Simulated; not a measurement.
What does this script print? It uses an electronic-structure code through its Python package.

Input file `ga3cu.cif`:
```cif
data_Ga3Cu
_cell_length_a 4.035333
_cell_length_b 4.035333
_cell_length_c 4.035333
_cell_angle_alpha 90.00000
_cell_angle_beta 90.00000
_cell_angle_gamma 90.00000
_symmetry_space_group_name_H-M 'P 1'
_symmetry_Int_Tables_number 1
loop_
_symmetry_equiv_pos_as_xyz
'x, y, z'
loop_
_atom_site_label
_atom_site_type_symbol
_atom_site_fract_x
_atom_site_fract_y
_atom_site_fract_z
Ga1 Ga    0.000000    0.500000    0.500000
Ga2 Ga    0.500000    0.000000    0.500000
Ga3 Ga    0.500000    0.500000    0.000000
Cu4 Cu    0.000000    0.000000    0.000000
```

The script, `md_ga3cu.py`:
```python
# -*- coding: utf-8 -*-
'''Born-Oppenheimer dynamics of Ga3Cu.'''

import dft as az
from ase import Atoms
from ase.io import read
from ase.neighborlist import neighbor_list
import numpy as np

XC = 'r2scan'
KGRID = (1, 2, 2)
CUTOFF_EV = 500
N_STEPS = 25
TEMPERATURE_K = 800

atoms = read('ga3cu.cif')
structure = az.Crystal.from_ase(atoms)

# a small cell and a short run: a test of the set-up, no statistics
setup = (
    structure.supercell(2, 1, 1).calculation()
    .functional(XC)
    .kpoints(*KGRID, center='gamma')
    .basis(CUTOFF_EV)
    .occupations(az.OccupationsMethod.FERMI_DIRAC)
    .md('nvt_langevin', timestep=3.0 * az.fs, steps=N_STEPS, temperature=TEMPERATURE_K, friction=0.05, initial_velocities='maxwell_boltzmann', seed=489)
)
steps = []


def collect(event):
    if event['event'] == 'md_step':
        steps.append(event['data'])


res = setup.session().plan().execute(on_event=collect)
summary = res.report

print(' step   t (fs)     E_pot (eV)   E_kin (eV)    T (K)')
for s in steps[::2]:
    print(f'{s["step"]:5d} {s["time_fs"]:8.1f} {s["lagrangian_ev"]:14.4f} {s["e_kin_ev"]:12.4f} {s["temperature_k"]:8.1f}')

temperature = np.array([s['temperature_k'] for s in steps])
print(f'mean temperature of the second half {temperature[len(steps) // 2 :].mean():.1f} K')

with open('trajectory.xyz', 'w') as handle:
    for s in steps[::5]:
        handle.write(f'{len(s["positions_ang"])}\nt = {s["time_fs"]} fs\n')
        for site, xyz in zip(res.lattice.sites, s['positions_ang']):
            handle.write('{} {:.4f} {:.4f} {:.4f}\n'.format(site.symbol, *xyz))

symbols = [site.symbol for site in res.lattice.sites]
pairs = np.concatenate([neighbor_list('d', Atoms(symbols, positions=s['positions_ang'], cell=res.lattice.cell_ang, pbc=True), 4.5) for s in steps[len(steps) // 2 :]])
counts, edges = np.histogram(pairs, bins=np.arange(0.5, 4.51, 0.25))
for low, count in zip(edges, counts / (len(symbols) * len(steps[len(steps) // 2 :]))):
    print(f'{low:4.2f}-{low + 0.25:4.2f} A  {count:6.2f} neighbours an atom')

print('last positions (A) and velocities (A/fs)')
for site, xyz, vel in zip(res.lattice.sites, steps[-1]['positions_ang'], steps[-1]['velocities_ang_fs']):
    print(f'{site.symbol:2s}', ' '.join(f'{v:8.4f}' for v in xyz), ' ', ' '.join(f'{v:9.5f}' for v in vel))
```

`python md_ga3cu.py` gives:
```text
DeckWarning: md: disabling space-group detection — thermal motion breaks the input geometry's symmetry, so no spatial operation reduces the k-mesh or symmetrises the density; time reversal is kept, [...]
 step   t (fs)     E_pot (eV)   E_kin (eV)    T (K)
    0      0.0    -35999.8929       0.7239    700.0
    2      6.0    -35999.8926       0.7306    706.5
    4     12.0    -35999.8876       0.6674    645.5
    6     18.0    -35999.8798       0.5788    559.8
    8     24.0    -35999.8589       0.8855    856.3
   10     30.0    -35999.8480       0.7287    704.7
   12     36.0    -35999.8561       0.7755    749.9
   14     42.0    -35999.8724       0.7822    756.4
   16     48.0    -35999.8866       0.9004    870.7
   18     54.0    -35999.8882       1.0137    980.3
   20     60.0    -35999.9018       0.9626    930.8
   22     66.0    -35999.9095       1.0851   1049.3
   24     72.0    -35999.8983       1.2074   1167.6
mean temperature of the second half 926.5 K
0.50-0.75 A    0.00 neighbours an atom
0.75-1.00 A    0.00 neighbours an atom
1.00-1.25 A    0.00 neighbours an atom
1.25-1.50 A    0.00 neighbours an atom
1.50-1.75 A    0.00 neighbours an atom
1.75-2.00 A    0.00 neighbours an atom
2.00-2.25 A    0.00 neighbours an atom
2.25-2.50 A    0.13 neighbours an atom
2.50-2.75 A    2.69 neighbours an atom
2.75-3.00 A    6.37 neighbours an atom
3.00-3.25 A    2.58 neighbours an atom
3.25-3.50 A    0.23 neighbours an atom
3.50-3.75 A    0.25 neighbours an atom
3.75-4.00 A    0.52 neighbours an atom
4.00-4.25 A    4.98 neighbours an atom
4.25-4.50 A    0.33 neighbours an atom
last positions (A) and velocities (A/fs)
Ga  -0.0539   2.0395   2.1515     0.00049   0.00405   0.00058
Ga   1.9180   0.1446   2.0848    -0.00162   0.00539   0.00511
Ga   1.9925   1.8782   0.0138     0.00367  -0.00151  -0.00077
Cu   0.3992  -0.0323  -0.0540     0.00129  -0.00105   0.00038
Ga   4.0676   1.6787   1.8288     0.00390  -0.00583  -0.00204
Ga   6.0669  -0.0029   2.2514    -0.00425   0.00332   0.00412
Ga   6.0272   1.8642  -0.0979    -0.00241  -0.00268  -0.00013
Cu   3.9444  -0.1289  -0.0496    -0.00127  -0.00436  -0.00194
```
(Warnings from the package without file and line, shortened.)

It writes `trajectory.xyz`:
```text
8
t = 0.0 fs
Ga 0.0000 2.0177 2.0177
Ga 2.0177 0.0000 2.0177
Ga 2.0177 2.0177 0.0000
Cu 0.0000 0.0000 0.0000
Ga 4.0353 2.0177 2.0177
Ga 6.0530 0.0000 2.0177
Ga 6.0530 2.0177 0.0000
Cu 4.0353 0.0000 0.0000
8
t = 15.0 fs
Ga -0.0183 2.0516 2.0707
Ga 2.0211 0.0340 1.9941
Ga 1.9843 2.0134 0.0073
Cu 0.0730 0.0163 -0.0299
Ga 4.0249 2.0399 1.9941
Ga 6.0922 -0.0814 2.0499
Ga 6.1177 1.9510 -0.0454
Cu 4.0451 0.0101 0.0120
8
t = 30.0 fs
Ga -0.0330 2.0705 2.1004
Ga 2.0110 0.0722 1.9428
Ga 1.9462 1.9879 0.0085
Cu 0.2080 0.0385 -0.0655
Ga 4.0218 2.0310 1.9268
Ga 6.1017 -0.1193 2.0983
Ga 6.1666 1.9090 -0.0588
Cu 4.0421 0.0201 0.0201
8
t = 45.0 fs
Ga -0.0406 2.0155 2.1094
Ga 2.0156 0.0848 1.9478
Ga 1.9430 1.9523 0.0235
Cu 0.3308 -0.0035 -0.0983
Ga 4.0266 1.9534 1.8831
Ga 6.0832 -0.0851 2.1604
Ga 6.1234 1.8724 -0.0640
Cu 4.0106 0.0050 0.0309
8
t = 60.0 fs
Ga -0.0539 2.0051 2.1488
Ga 1.9756 0.0814 2.0013
Ga 1.9357 1.9290 0.0375
Cu 0.3636 -0.0453 -0.0641
Ga 4.0331 1.8115 1.8526
Ga 6.0950 -0.0301 2.2101
Ga 6.0524 1.8630 -0.0932
Cu 4.0002 -0.0751 0.0027
8
t = 75.0 fs
Ga -0.0539 2.0395 2.1515
Ga 1.9180 0.1446 2.0848
Ga 1.9925 1.8782 0.0138
Cu 0.3992 -0.0323 -0.0540
Ga 4.0676 1.6787 1.8288
Ga 6.0669 -0.0029 2.2514
Ga 6.0272 1.8642 -0.0979
Cu 3.9444 -0.1289 -0.0496
```

What to keep in mind:
- Absolute energies stand on the zero of these potentials, so only differences at equal settings mean something. 
- Spin is left out of this run.
- For a metal this mesh is far too coarse, so the numbers only illustrate the procedure.
- This cell is a computed structure, which may not be the phase found in nature.
- A small cell, a coarse mesh and a very short run: it shows the set-up and gives no equilibrium averages.
- Run time: 5.1 min on 1 thread of Intel(R) Xeon(R) Platinum 8259CL CPU @ 2.50GHz (Skylake/Cascade Lake) (shared host), peak memory 0.81 GiB.

(A comment or docstring line of the script was reworded after the run, the code is as it ran; lines on the test bed's own set-up are left out of the output.)
